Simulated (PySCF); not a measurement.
# m-cresol (C7H8O): geometry, NMR shifts, spin-spin couplings and electronic excitations

Wanted: the NMR shifts, spin-spin couplings and electronic excitations of m-cresol (C7H8O) (`Cc1cccc(O)c1`), by calculation.

Programs: PySCF 2.14.0, with density-fitted response routines of our own. Each step states its level of theory. These are calculated values for one molecule in the gas phase, unless marked as measured. Atoms count from 0, in the outputs and in this text.

**1. The molecule as given**

16 atoms, charge 0, multiplicity 1; geometry from: GFN2-xTB.

Bonds of the start (Å): C0–C1 1.50, C1–C2 1.39, C2–C3 1.38, C3–C4 1.38, C4–C5 1.39, C5–O6 1.36, C5–C7 1.39, C7–C1 1.39, C0–H8 1.09, C0–H9 1.09, C0–H10 1.09, C2–H11 1.08, C3–H12 1.08, C4–H13 1.08, O6–H14 0.96, C7–H15 1.08.

**2. Optimising the geometry at PBE0-D3(BJ)/def2-SVP**

Job settings and geometry (Å):

```
{"job": {"xc": "PBE0", "basis": "def2-SVP", "d3": "d3bj", "grid": 1, "kind": "geom"}, "charge": 0, "multiplicity": 1}
C      2.325362    -0.013468    -0.039279
C      0.832803    -0.149016    -0.010395
C      0.228098    -1.390727     0.125642
C     -1.152005    -1.497715     0.164558
C     -1.948183    -0.374033     0.068776
C     -1.352733     0.876095    -0.063320
O     -2.160835     1.969017    -0.154692
C      0.030705     0.980837    -0.100122
H      2.630799     0.765575    -0.734748
H      2.793574    -0.949881    -0.331505
H      2.695106     0.256945     0.950343
H      0.839558    -2.277871     0.198623
H     -1.612679    -2.468818     0.269214
H     -3.023899    -0.439745     0.090850
H     -1.622938     2.765052    -0.242546
H      0.489668     1.956698    -0.202812
```

**Question.** This job is followed by: GIAO PBE0/pcSseg-1 NMR shielding, non-relativistic, gas phase; B3LYP/pcJ-1 indirect spin-spin coupling, non-relativistic, gas phase; TDDFT CAM-B3LYP/def2-SVPD, vertical, gas phase, core orbitals frozen in the response; GIAO PBE/pcSseg-1 NMR shielding, non-relativistic, gas phase. What will the session give for the following? point group; rotational constants (main isotopes); ¹³C shifts against TMS (PBE0/pcSseg-1); ¹H shifts against TMS (PBE0/pcSseg-1, means over atoms taken as alike); ¹⁷O shifts against H2O (PBE0/pcSseg-1); largest coupling of the table (B3LYP/pcJ-1); lowest singlet (CAM-B3LYP/def2-SVPD); brightest single state of those computed; lowest triplet; vertical ionisation energy (ΔSCF); range of the shift of O6.

As calculated:

| quantity | value |
| --- | --- |
| point group | C1 |
| rotational constants (main isotopes) | 3.67, 1.80, 1.22 GHz |
| ¹³C shifts against TMS (PBE0/pcSseg-1) | 162.1, 144.3, 135.8, 125.2, 117.1, 116.8, 23.2 ppm |
| ¹H shifts against TMS (PBE0/pcSseg-1, means over atoms taken as alike) | 7.26, 6.81, 6.75, 6.31, 3.71, 2.30 ppm |
| ¹⁷O shifts against H2O (PBE0/pcSseg-1) | 123.3 ppm |
| largest coupling of the table (B3LYP/pcJ-1) | ¹J(C,H) C4–H13, 169.3 Hz |
| lowest singlet (CAM-B3LYP/def2-SVPD) | 5.12 eV (242 nm), f = 0.037 |
| brightest single state of those computed | state 6, 6.86 eV, f = 0.610 |
| lowest triplet | 3.99 eV |
| vertical ionisation energy (ΔSCF) | 8.37 eV |
| range of the shift of O6 | 123.3 to 137.9 ppm |

**Reading.** Over 4 steps the energy fell by 0.040 eV; of the close pairs, C4–H13 changed most, 1.078 to 1.091 Å. Of the pairs tabulated at B3LYP/pcJ-1, C4–H13 couples most strongly (169.3 Hz; Fermi contact 167.9 Hz). The lowest singlet, at 5.12 eV, is HOMO→LUMO 0.78, HOMO−1→LUMO+2 0.21 and is weak; of the 10 states computed, the strongest absorption comes from state 6 at 6.86 eV. The lowest triplet lies 1.14 eV below the lowest singlet (triplets in Tamm-Dancoff, singlets in full TDDFT). The orbital energy would give 7.66 eV for ionisation, ΔSCF gives 8.37 eV. The dipole moment, 1.66 D, compares with 1.59 D measured (one conformer here). Across the 2 runs the shift of O6 moves most, between 123.3 (PBE0/pcSseg-1) and 137.9 ppm (PBE/pcSseg-1).

**Sources of the measured values.**

Muller, Mokrushina, Arlt, J. Chem. Eng. Data 57 (2012) 1231, supporting information reports: dipole moment (phase not stated) 1.589 D.

Wall times with 16 atoms in the input: PBE0/pcSseg-1 NMR shielding, 33 s; PBE/pcSseg-1 NMR shielding, 53 s; PBE0-D3(BJ)/def2-SVP geometry optimisation, 73 s; B3LYP/pcJ-1 indirect spin-spin coupling, 1.7 min; TDDFT CAM-B3LYP/def2-SVPD, 4 min. They ran on one thread (processor not recorded). This isn't a like-for-like benchmark.
